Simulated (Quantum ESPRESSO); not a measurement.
Write an ASE script for Quantum ESPRESSO 7.5 that does the following.

| Property | Result |
| --- | --- |
| Task | single point |
| Functional | PBEsol |
| Potentials or basis | GBRV 1.5 PBEsol |
| Cutoff | 612 eV |
| Density cutoff | 4898 eV |
| k mesh | 8 × 8 × 4 |
| Occupations | fermi-dirac, width 0.05 eV |
| Spin | no spin polarisation |
| Mixing beta | 0.5 |
| Most SCF iterations | 120 |
| SCF threshold | 6e-10 Ry |

The structure of HfTeSe lies in HfTeSe.cif:

```cif
data_HfTeSe
_cell_length_a 3.88401291
_cell_length_b 3.88401291
_cell_length_c 6.76957965
_cell_angle_alpha 90.00000000
_cell_angle_beta 90.00000000
_cell_angle_gamma 120.00000000
_space_group_name_H-M_alt 'P1'
_space_group_name_Hall 'P 1'
_space_group_IT_number 1
loop_
_space_group_symop_operation_xyz
'x,y,z'
loop_
_atom_site_label
_atom_site_type_symbol
_atom_site_symmetry_multiplicity
_atom_site_Wyckoff_symbol
_atom_site_fract_x
_atom_site_fract_y
_atom_site_fract_z
_atom_site_occupancy
Hf1 Hf 1 a 0.0000000000 0.0000000000 0.9817656800 1
Te1 Te 1 a 0.6666666667 0.3333333333 0.2507150000 1
Se1 Se 1 a 0.3333333333 0.6666666667 0.7675193100 1
```

The cell comes from a database or a generator and needn't be the stable form of this composition.

The input as run:

run.py

```python
import numpy as np
from ase.calculators.espresso import Espresso, EspressoProfile
from ase.io import read

atoms = read('HfTeSe.cif')

input_data = {
    'control': {'calculation': 'scf', 'prefix': 'pwscf', 'outdir': './tmp', 'tprnfor': True, 'tstress': True, 'disk_io': 'nowf'},
    'system': {'ecutwfc': 45.0, 'ecutrho': 360.0, 'nbnd': 19, 'occupations': 'smearing', 'smearing': 'fd', 'degauss': 0.00367493},
    'electrons': {'conv_thr': 6e-10, 'electron_maxstep': 120, 'mixing_beta': 0.5},
}
pseudopotentials = {'Te': 'te_pbesol_v1.uspp.F.UPF', 'Se': 'se_pbesol_v1.uspp.F.UPF', 'Hf': 'hf_pbesol_v1.uspp.F.UPF'}
profile = EspressoProfile(command='mpirun -n 2 pw.x -nk 2', pseudo_dir='pseudo')
dft = Espresso(profile=profile, input_data=input_data, pseudopotentials=pseudopotentials, kpts=(8, 8, 4), koffset=(0, 0, 0))
atoms.calc = dft

print(f'energy {atoms.get_potential_energy():.8f} eV')
print('forces (eV/A)')
print(np.round(atoms.get_forces(), 6))
print('stress (eV/A^3, Voigt)')
print(np.round(atoms.get_stress(), 8))
print(f'Fermi level {dft.get_fermi_level():.4f} eV')
```

Potentials or basis: GBRV 1.5 PBEsol.

Launch:

```console
$ OMP_NUM_THREADS=1 python run.py
```

It gave:

The pressure is -1.9 GPa. The largest force is 0.081 eV/Å and the band gap on the k mesh is none (metal or under the smearing width).

Caveat: this functional lacks dispersion, which binds the layers, so the pressure and a relaxed spacing across them are unreliable.

Run time: 20 s on 2 MPI ranks on AMD EPYC 9R45 96-Core Processor (Zen 5), on a shared host, peak memory 0.64 GiB a rank.
